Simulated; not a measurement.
# Hf2S: interstitial Li

Aim: put interstitial Li into a supercell of Hf2S, relax it, and see where its spin, its levels and any extra charge sit.

Computed with an electronic-structure code (DFT PBE, scalar-relativistic, plane waves, PAW, unless a step's input says otherwise).

2 further runs of the same task are left out: 2 that didn't finish.

**1. Starting point**

It takes space group P6_3/mmc (No. 194, hexagonal). Conventional cell: a = 3.374 Å, b = 3.374 Å, c = 11.717 Å, α = 90.00°, β = 90.00°, γ = 120.00°. Around Hf (site symmetry 3m) lie 3 S at 2.62 Å. Around S (site symmetry -6m2) lie 6 Hf at 2.62 Å.

Coordinates:

```xyz
54
Lattice="10.1228 0.0000 0.0000 -5.0614 8.7666 0.0000 0.0000 0.0000 11.7174" Properties=species:S:1:pos:R:3 pbc="T T T"
Hf    1.6871    0.9741   10.5435
Hf    0.0000    3.8963   10.5435
Hf   -1.6871    6.8185   10.5435
Hf    5.0614    0.9741   10.5435
Hf    3.3743    3.8963   10.5435
Hf    1.6871    6.8185   10.5435
Hf    8.4357    0.9741   10.5435
Hf    6.7486    3.8963   10.5435
Hf    5.0614    6.8185   10.5435
Hf    0.0000    1.9481    4.6848
Hf   -1.6871    4.8703    4.6848
Hf   -3.3743    7.7926    4.6848
Hf    3.3743    1.9481    4.6848
Hf    1.6871    4.8703    4.6848
Hf    0.0000    7.7926    4.6848
Hf    6.7486    1.9481    4.6848
Hf    5.0614    4.8703    4.6848
Hf    3.3743    7.7926    4.6848
Hf    1.6871    0.9741    7.0326
Hf    0.0000    3.8963    7.0326
Hf   -1.6871    6.8185    7.0326
Hf    5.0614    0.9741    7.0326
Hf    3.3743    3.8963    7.0326
Hf    1.6871    6.8185    7.0326
Hf    8.4357    0.9741    7.0326
Hf    6.7486    3.8963    7.0326
Hf    5.0614    6.8185    7.0326
Hf    0.0000    1.9481    1.1739
Hf   -1.6871    4.8703    1.1739
Hf   -3.3743    7.7926    1.1739
Hf    3.3743    1.9481    1.1739
Hf    1.6871    4.8703    1.1739
Hf    0.0000    7.7926    1.1739
Hf    6.7486    1.9481    1.1739
Hf    5.0614    4.8703    1.1739
Hf    3.3743    7.7926    1.1739
S     0.0000    0.0000    8.7881
S    -1.6871    2.9222    8.7881
S    -3.3743    5.8444    8.7881
S     3.3743    0.0000    8.7881
S     1.6871    2.9222    8.7881
S     0.0000    5.8444    8.7881
S     6.7486    0.0000    8.7881
S     5.0614    2.9222    8.7881
S     3.3743    5.8444    8.7881
S     0.0000    0.0000    2.9294
S    -1.6871    2.9222    2.9294
S    -3.3743    5.8444    2.9294
S     3.3743    0.0000    2.9294
S     1.6871    2.9222    2.9294
S     0.0000    5.8444    2.9294
S     6.7486    0.0000    2.9294
S     5.0614    2.9222    2.9294
S     3.3743    5.8444    2.9294
```

The runs take a perfect supercell of 54 atoms; the defect goes to fractional position (0.667, 0.667, 0.417).

**2. The perfect supercell**

File input.yaml:

```yaml
crystal:
  lattice:
    - [10.122821, 0.0, 0.0]
    - [-5.061411, 8.76662, 0.0]
    - [0.0, 0.0, 11.717407]
  atoms:
    - { symbol: Hf, position: [0.222222, 0.111111, 0.899812] }
    - { symbol: Hf, position: [0.222222, 0.444444, 0.899812] }
    - { symbol: Hf, position: [0.222222, 0.777778, 0.899812] }
    - { symbol: Hf, position: [0.555556, 0.111111, 0.899812] }
    - { symbol: Hf, position: [0.555556, 0.444444, 0.899812] }
    - { symbol: Hf, position: [0.555556, 0.777778, 0.899812] }
    - { symbol: Hf, position: [0.888889, 0.111111, 0.899812] }
    - { symbol: Hf, position: [0.888889, 0.444444, 0.899812] }
    - { symbol: Hf, position: [0.888889, 0.777778, 0.899812] }
    - { symbol: Hf, position: [0.111111, 0.222222, 0.399812] }
    - { symbol: Hf, position: [0.111111, 0.555556, 0.399812] }
    - { symbol: Hf, position: [0.111111, 0.888889, 0.399812] }
    - { symbol: Hf, position: [0.444444, 0.222222, 0.399812] }
    - { symbol: Hf, position: [0.444444, 0.555556, 0.399812] }
    - { symbol: Hf, position: [0.444444, 0.888889, 0.399812] }
    - { symbol: Hf, position: [0.777778, 0.222222, 0.399812] }
    - { symbol: Hf, position: [0.777778, 0.555556, 0.399812] }
    - { symbol: Hf, position: [0.777778, 0.888889, 0.399812] }
    - { symbol: Hf, position: [0.222222, 0.111111, 0.600188] }
    - { symbol: Hf, position: [0.222222, 0.444444, 0.600188] }
    - { symbol: Hf, position: [0.222222, 0.777778, 0.600188] }
    - { symbol: Hf, position: [0.555556, 0.111111, 0.600188] }
    - { symbol: Hf, position: [0.555556, 0.444444, 0.600188] }
    - { symbol: Hf, position: [0.555556, 0.777778, 0.600188] }
    - { symbol: Hf, position: [0.888889, 0.111111, 0.600188] }
    - { symbol: Hf, position: [0.888889, 0.444444, 0.600188] }
    - { symbol: Hf, position: [0.888889, 0.777778, 0.600188] }
    - { symbol: Hf, position: [0.111111, 0.222222, 0.100188] }
    - { symbol: Hf, position: [0.111111, 0.555556, 0.100188] }
    - { symbol: Hf, position: [0.111111, 0.888889, 0.100188] }
    - { symbol: Hf, position: [0.444444, 0.222222, 0.100188] }
    - { symbol: Hf, position: [0.444444, 0.555556, 0.100188] }
    - { symbol: Hf, position: [0.444444, 0.888889, 0.100188] }
    - { symbol: Hf, position: [0.777778, 0.222222, 0.100188] }
    - { symbol: Hf, position: [0.777778, 0.555556, 0.100188] }
    - { symbol: Hf, position: [0.777778, 0.888889, 0.100188] }
    - { symbol: S, position: [0.0, 0.0, 0.75] }
    - { symbol: S, position: [0.0, 0.333333, 0.75] }
    - { symbol: S, position: [0.0, 0.666667, 0.75] }
    - { symbol: S, position: [0.333333, 0.0, 0.75] }
    - { symbol: S, position: [0.333333, 0.333333, 0.75] }
    - { symbol: S, position: [0.333333, 0.666667, 0.75] }
    - { symbol: S, position: [0.666667, 0.0, 0.75] }
    - { symbol: S, position: [0.666667, 0.333333, 0.75] }
    - { symbol: S, position: [0.666667, 0.666667, 0.75] }
    - { symbol: S, position: [0.0, 0.0, 0.25] }
    - { symbol: S, position: [0.0, 0.333333, 0.25] }
    - { symbol: S, position: [0.0, 0.666667, 0.25] }
    - { symbol: S, position: [0.333333, 0.0, 0.25] }
    - { symbol: S, position: [0.333333, 0.333333, 0.25] }
    - { symbol: S, position: [0.333333, 0.666667, 0.25] }
    - { symbol: S, position: [0.666667, 0.0, 0.25] }
    - { symbol: S, position: [0.666667, 0.333333, 0.25] }
    - { symbol: S, position: [0.666667, 0.666667, 0.25] }
basis:
  ecutwfc: 420
  fft_grid_basis: typed
kpoints:
  mp_grid: { grid: [3, 3, 1] }
hamiltonian:
  xc: pbe
  pseudopotentials: { kind: paw }
scf:
  occupations: { method: gaussian, width: 0.05 }
output:
  forces: true
  stress: false
  eigenvalues: true
  bader: false
  write_density: true
  volumetric_format: npy
```

Run with:

```sh
> dft run input.yaml --threads 8 --pin off --max-ram 16384MiB --backend cpu --events-out ev --progress --plain --runs-dir out
```

Output (excerpt; [...] marks lines left out):

```text
Warning: the atoms were moved onto the symmetric positions of the space group found under crystal.symmetry.tolerance 1.0e-5 (fractional; no operation is sought that the atoms, as they stand in a round, miss by more than twice it, and no atom is moved by as much as it), and the run uses [...]
Warning: RAYON_NUM_THREADS=8 ignored (pool sized by the plan → 8); use --threads N
[...]
Pseudopotentials: kind: paw
Pseudopotential: Hf, paw, valence charge 26, recommended cutoff 420 eV (normal), Hf.paw
Pseudopotential: S, paw, valence charge 6, recommended cutoff 420 eV (normal), S.paw
Functional definition: PBE
[...]
Crystal: 54 atoms, lattice volume = 1039.837 Å³
Basis set: ecut = 420 eV, 20271 PW (Γ), exchange–correlation on 144×144×160 points (8 copies of the dense FFT grid, shifted against one another)
Bands: 627, of which v1, the nominal top of the filled ones, is band 522 counted from 1 (521 counted from 0)
Symmetry: 216 space group operations
Space group: P63/mmc (ITA 194), of the structure as read, at distance tolerance 1.0e-4 Å
k-points: 3 of 9
[...]
SCF iter   1: F=—  HF=-582260.359381 eV  |F-HF|=—  |Δ(HF+E_count)|=         —  Δρ=5.12e-3  dr2=4.45e-1  ethr=1.77e-3  ⟨swp⟩=6.0  Hψ=6286  notcnv=0  defer=23
[...]
SCF iter   8: F=-582260.281811 eV  HF=-582260.281811 eV  |F-HF|=6.98e-10  |Δ(HF+E_count)|=   1.09e-7  Δρ=8.12e-7  dr2=6.15e-9  ethr=9.58e-12  ⟨swp⟩=9.3  Hψ=7453  notcnv=0
[...]
SCF converged after 8 iterations
Free energy (F): -582260.281811 eV
[...]
E sigma→0 (E₀):  -582260.271573 eV
Entropy (-TS):   -0.020476 eV (-0.379 meV/atom)
Fermi energy:    18.498430 eV
[...]
--- Forces (eV/Å), atoms counted from 1 ---
  atom   1  Hf     0.00000000    -0.00000000     0.07336383
  atom   2  Hf     0.00000000    -0.00000000     0.07336383
  atom   3  Hf     0.00000000    -0.00000000     0.07336383
  atom   4  Hf     0.00000000    -0.00000000     0.07336383
  atom   5  Hf     0.00000000    -0.00000000     0.07336383
  atom   6  Hf     0.00000000    -0.00000000     0.07336383
  atom   7  Hf     0.00000000    -0.00000000     0.07336383
  atom   8  Hf     0.00000000    -0.00000000     0.07336383
[...]
--- Band table (eV) ---
[...]
```

Wall time 51 s (8 threads of Arm Neoverse N1, shared host); peak memory 7.4 GiB.

**3. Relaxing the defect cell**


Changes to input.yaml since step 2:

```diff
@@ -19,7 +19,7 @@
     - { symbol: Hf, position: [0.444444, 0.222222, 0.399812] }
-    - { symbol: Hf, position: [0.444444, 0.555556, 0.399812] }
+    - { symbol: Hf, position: [0.446015472, 0.555484932, 0.3997285446], spin: 0.5 }
     - { symbol: Hf, position: [0.444444, 0.888889, 0.399812] }
     - { symbol: Hf, position: [0.777778, 0.222222, 0.399812] }
-    - { symbol: Hf, position: [0.777778, 0.555556, 0.399812] }
-    - { symbol: Hf, position: [0.777778, 0.888889, 0.399812] }
+    - { symbol: Hf, position: [0.7768836095, 0.5572743188, 0.3965433478], spin: 0.5 }
+    - { symbol: Hf, position: [0.7776036495, 0.8883071496, 0.3985329544], spin: 0.5 }
     - { symbol: Hf, position: [0.222222, 0.111111, 0.600188] }
@@ -28,7 +28,7 @@
     - { symbol: Hf, position: [0.555556, 0.111111, 0.600188] }
-    - { symbol: Hf, position: [0.555556, 0.444444, 0.600188] }
-    - { symbol: Hf, position: [0.555556, 0.777778, 0.600188] }
+    - { symbol: Hf, position: [0.5589572407, 0.4485057081, 0.6022849197] }
+    - { symbol: Hf, position: [0.5551401981, 0.7821425741, 0.6027402477] }
     - { symbol: Hf, position: [0.888889, 0.111111, 0.600188] }
     - { symbol: Hf, position: [0.888889, 0.444444, 0.600188] }
-    - { symbol: Hf, position: [0.888889, 0.777778, 0.600188] }
+    - { symbol: Hf, position: [0.8927910951, 0.7744921008, 0.6012939836] }
     - { symbol: Hf, position: [0.111111, 0.222222, 0.100188] }
@@ -59,3 +59,6 @@
     - { symbol: S, position: [0.666667, 0.333333, 0.25] }
-    - { symbol: S, position: [0.666667, 0.666667, 0.25] }
+    - { symbol: S, position: [0.6597165449, 0.665143469, 0.2530720757], spin: 0.5 }
+    - { symbol: Li, position: [0.6624418803, 0.6650651341, 0.4164507734], spin: 0.5 }
+magnetization:
+  spin_polarized: true
 basis:
@@ -73,5 +76,10 @@
   stress: false
-  eigenvalues: true
+  eigenvalues: false
   bader: false
-  write_density: true
+  write_density: false
   volumetric_format: npy
+  populations: true
+relax:
+  adjacent_minimum: "off"
+  max_steps: 30
+  f_tol: 0.05
```

Run with:

```sh
> dft run input.yaml --threads 8 --pin off --max-ram 16384MiB --backend cpu --events-out ev --progress --plain --runs-dir out
```

Output:

```text
settings of this run that can trade accuracy for cost: output.eigenvalues: false. Do not mix this run's numbers with those of runs without the same settings; the input reference describes each key
Warning: RAYON_NUM_THREADS=8 ignored (pool sized by the plan → 8); use --threads N
Engine: dft, aarch64-unknown-linux-gnu
[... 3 set-up lines as earlier in the session ...]
Pseudopotential: Li, paw, valence charge 3, recommended cutoff 420 eV (normal), Li.paw
[... 1 set-up line as earlier in the session ...]
  parameter kappa = 0.804
  parameter beta = 0.06672455060314922
  exchange = pbe_x(kappa = kappa, mu = beta*pi^2/3)
  correlation = pbe_c(beta = beta)
Crystal: 55 atoms, lattice volume = 1039.837 Å³
Basis set: ecut = 420 eV, 20271 PW (Γ), exchange–correlation on 144×144×160 points (8 copies of the dense FFT grid, shifted against one another)
Bands: 630, of which v1, the nominal top of the filled ones, is band 524 counted from 1 (523 counted from 0)
Symmetry: 1 space group operations
Space group: P1 (ITA 1), of the structure as read, at distance tolerance 1.0e-4 Å
Magnetic group: BNS 1.1 (UNI 1), of the structure as read, at distance tolerance 1.0e-4 Å
k-points: 5 of 9 (time reversal used)
Non-local potential: Hf, projectors of the file, l = 0: 3, l = 1: 2, l = 2: 2, l = 3: 3
Non-local potential: S, projectors of the file, l = 0: 2, l = 1: 2, l = 2: 2
Non-local potential: Li, projectors of the file, l = 0: 3, l = 1: 2, l = 2: 1
PAW form: soft (Blöchl's): semilocal exchange-correlation on the pseudo side does not see the compensation charge
PAW one-centre angular grid: Hf, 590 points (default); XC on 64 Gauss nodes
PAW one-centre angular grid: S, 110 points (default); XC on 64 Gauss nodes
PAW one-centre angular grid: Li, 110 points (default); XC on 64 Gauss nodes
Initial density: superposition of atomic densities (chi_scale 0.1, normalization cell, long waves kept (reshape's long-wave potential 0.10 eV rms))
Starting moments: Σ|m| = 2.5 μB on 5 of 55 sites
Initial wavefunctions: pseudopotential atomic-orbital guess
Functional: x = pbe(κ = 0.804, μ = 0.2195149727645171), c = pbe(β = 0.06672455060314922)
SCF iter   1: F=—  HF=-582515.005089 eV  |F-HF|=—  |Δ(HF+E_count)|=         —  Δρ=3.61e-2 (↑3.59e-2 ↓3.61e-2)  dr2=2.81e2  dr2_m=9.28e-2  M=0.715 μB ∫|m|=1.098 μB  β_m=0.30  ethr=3.10e-3  ⟨swp⟩=6.0  Hψ=21317  notcnv=0  defer=20
Mixer restart at iter 1: flushing history
preconditioner: auto → Kerker (q_TF=auto, 2.731 Å⁻¹)  [metal: Δε(μ)=0.009 eV  Ē_g=17.012 eV  σ=0.050 eV  W_gap=0.10  n_scr=364 (ndim 8)  ℏωp=35.9 eV  f_vac=0.000  D(μ)=18.79/eV (n_scr^D=108)]
spin=Collinear: Kerker preconditioning applied to the charge; magnetization (m = ρ↑ − ρ↓) channel mixes plain (no charge-response kernel on spin).
SCF iter   2: F=—  HF=-582496.211335 eV  |F-HF|=—  |Δ(HF+E_count)|=    1.88e1  Δρ=2.73e-2 (↑2.71e-2 ↓2.73e-2)  dr2=1.78e2  dr2_m=5.18e-2  M=0.750 μB ∫|m|=1.023 μB  β_m=0.65  ethr=3.10e-3  ⟨swp⟩=2.0  Hψ=7616  notcnv=0  defer=927
SCF iter   3: F=—  HF=-582462.002441 eV  |F-HF|=—  |Δ(HF+E_count)|=    3.42e1  Δρ=8.55e-3 (↑8.31e-3 ↓8.55e-3)  dr2=1.33e1  dr2_m=8.15e-3  M=0.223 μB ∫|m|=0.518 μB  β_m=0.76  ethr=3.10e-3  ⟨swp⟩=3.8  Hψ=10965  notcnv=0  defer=927
SCF iter   4: F=—  HF=-582460.065546 eV  |F-HF|=—  |Δ(HF+E_count)|=    1.94e0  Δρ=5.32e-3 (↑5.32e-3 ↓5.20e-3)  dr2=2.09e0  dr2_m=1.41e-3  M=0.112 μB ∫|m|=0.218 μB  β_m=0.64  ethr=1.27e-3  ⟨swp⟩=4.4  Hψ=13139  notcnv=0  defer=931
SCF iter   5: F=—  HF=-582459.230469 eV  |F-HF|=—  |Δ(HF+E_count)|=   8.35e-1  Δρ=2.91e-3 (↑2.91e-3 ↓2.81e-3)  dr2=9.45e-1  dr2_m=5.70e-4  M=0.066 μB ∫|m|=0.142 μB  β_m=0.82  ethr=1.99e-4  ⟨swp⟩=2.2  Hψ=11373  notcnv=0  defer=931
SCF iter   6: F=—  HF=-582459.100447 eV  |F-HF|=—  |Δ(HF+E_count)|=   1.30e-1  Δρ=9.00e-4 (↑9.00e-4 ↓8.90e-4)  dr2=1.79e-1  dr2_m=1.78e-4  M=0.087 μB ∫|m|=0.105 μB  β_m=0.84  ethr=9.02e-5  ⟨swp⟩=2.7  Hψ=9543  notcnv=0  defer=931
[... 129 lines left out ...]
    - { symbol: Hf, position: [0.1112570156516931, 0.556046861118184, 0.09727428680794754] }
    - { symbol: Hf, position: [0.11010768950869748, 0.8885113302895947, 0.09729731925392582] }
    - { symbol: Hf, position: [0.44486860840539416, 0.22326010400430693, 0.09727937135004762] }
    - { symbol: Hf, position: [0.4480319777358249, 0.5574722037655507, 0.10234679521887458] }
    - { symbol: Hf, position: [0.444872266182329, 0.8885080334153355, 0.09730822310079157] }
    - { symbol: Hf, position: [0.7772979168868773, 0.22206129068270686, 0.09725698480148616] }
    - { symbol: Hf, position: [0.7759198349361144, 0.5574749255718576, 0.10234570332097814] }
    - { symbol: Hf, position: [0.7758981126903235, 0.8853236451272565, 0.10233318501782959] }
    - { symbol: S, position: [0.000748277132669264, 0.0003023254834994109, 0.750212072104569] }
    - { symbol: S, position: [-8.565607080887605e-5, 0.33336368421566215, 0.7572796757055403] }
    - { symbol: S, position: [0.0007364951708853651, 0.6673012740271057, 0.7502339395963921] }
    - { symbol: S, position: [0.33325149721362035, 2.9114221074379654e-5, 0.7469975235082235] }
    - { symbol: S, position: [0.33301820640477287, 0.33256923604207345, 0.7502532021694229] }
    - { symbol: S, position: [0.3330377637934147, 0.6673016107888005, 0.7502433070656067] }
    - { symbol: S, position: [0.6660204860850146, 0.00029356110213795366, 0.7502115431243411] }
    - { symbol: S, position: [0.6660167461542785, 0.33257097746275927, 0.7502444431044349] }
    - { symbol: S, position: [0.6665943912298753, 0.6667101475400883, 0.746199245877313] }
    - { symbol: S, position: [0.00390272180547087, 0.0022037757649128985, 0.24664292200129284] }
    - { symbol: S, position: [-7.644656690794505e-5, 0.3333715196298602, 0.24739720416614705] }
    - { symbol: S, position: [0.0039474126656169894, 0.6686070673586634, 0.24661324271043353] }
    - { symbol: S, position: [0.33329109435833115, 0.00010568108002223406, 0.24534946612548023] }
    - { symbol: S, position: [0.3310971461430888, 0.32940802307128436, 0.24660837158546828] }
    - { symbol: S, position: [0.3311136679942398, 0.6685946716705626, 0.2466188759563155] }
    - { symbol: S, position: [0.6647838972000307, 0.0022066399568867368, 0.24664243239844888] }
    - { symbol: S, position: [0.6647858037073547, 0.3294139000058332, 0.24660928210972438] }
    - { symbol: S, position: [0.666657946460631, 0.66679911870875, 0.25923180079716457] }
    - { symbol: Li, position: [0.6664516908851539, 0.6664724303684411, 0.4527130316512005] }
--- Löwdin populations: 55 sites ---
  site symbol       q [e]    m [muB]
     0     Hf     25.7946    -0.0000
     1     Hf     25.8072    -0.0000
     2     Hf     25.7945    -0.0000
     3     Hf     25.7946    -0.0000
     4     Hf     25.7926    -0.0000
     5     Hf     25.7925    -0.0000
     6     Hf     25.8072    -0.0000
     7     Hf     25.8072    -0.0000
     8     Hf     25.7925    -0.0000
     9     Hf     25.8082    -0.0000
    10     Hf     25.8083    -0.0000
    11     Hf     25.7900    -0.0000
    12     Hf     25.7899    -0.0000
    13     Hf     25.9010    -0.0000
    14     Hf     25.7899    -0.0000
    15     Hf     25.8082    -0.0000
    16     Hf     25.9009    -0.0000
    17     Hf     25.9002    -0.0000
    18     Hf     25.7814    -0.0000
    19     Hf     25.8051    -0.0000
    20     Hf     25.7812    -0.0000
    21     Hf     25.7814    -0.0000
    22     Hf     25.8079    -0.0000
    23     Hf     25.8079    -0.0000
    24     Hf     25.8050    -0.0000
    25     Hf     25.8051    -0.0000
    26     Hf     25.8078    -0.0000
    27     Hf     25.8013    -0.0000
    28     Hf     25.8012    -0.0000
    29     Hf     25.8082    -0.0000
    30     Hf     25.8081    -0.0000
    31     Hf     25.7936    -0.0000
    32     Hf     25.8081    -0.0000
    33     Hf     25.8013    -0.0000
    34     Hf     25.7937    -0.0000
    35     Hf     25.7939    -0.0000
    36      S      6.1509     0.0000
    37      S      6.1169    -0.0000
    38      S      6.1511     0.0000
    39      S      6.1684     0.0000
    40      S      6.1507     0.0000
    41      S      6.1509     0.0000
    42      S      6.1510     0.0000
    43      S      6.1507     0.0000
    44      S      6.1556     0.0000
    45      S      6.1429     0.0000
    46      S      6.1376     0.0000
    47      S      6.1426     0.0000
    48      S      6.1448     0.0000
    49      S      6.1427     0.0000
    50      S      6.1426     0.0000
    51      S      6.1429     0.0000
    52      S      6.1428     0.0000
    53      S      6.2414    -0.0000
    54     Li      2.5983    -0.0000
  spilling = 0.004397 (of n_electrons = 1047.000000)
settings of this run that can trade accuracy for cost: output.eigenvalues: false. Do not mix this run's numbers with those of runs without the same settings; the input reference describes each key
```

Wall time 58 min (8 threads of Arm Neoverse N1, shared host); peak memory 8.2 GiB.

```csv
step,energy from step 1 (eV),largest force component (eV/Å)
1,0.000,5.259
2,-2.089,2.302
3,-2.744,1.021
4,-2.988,0.222
5,-3.002,0.149
6,-3.006,0.032
```

(Part 1 of 2 ends here.)
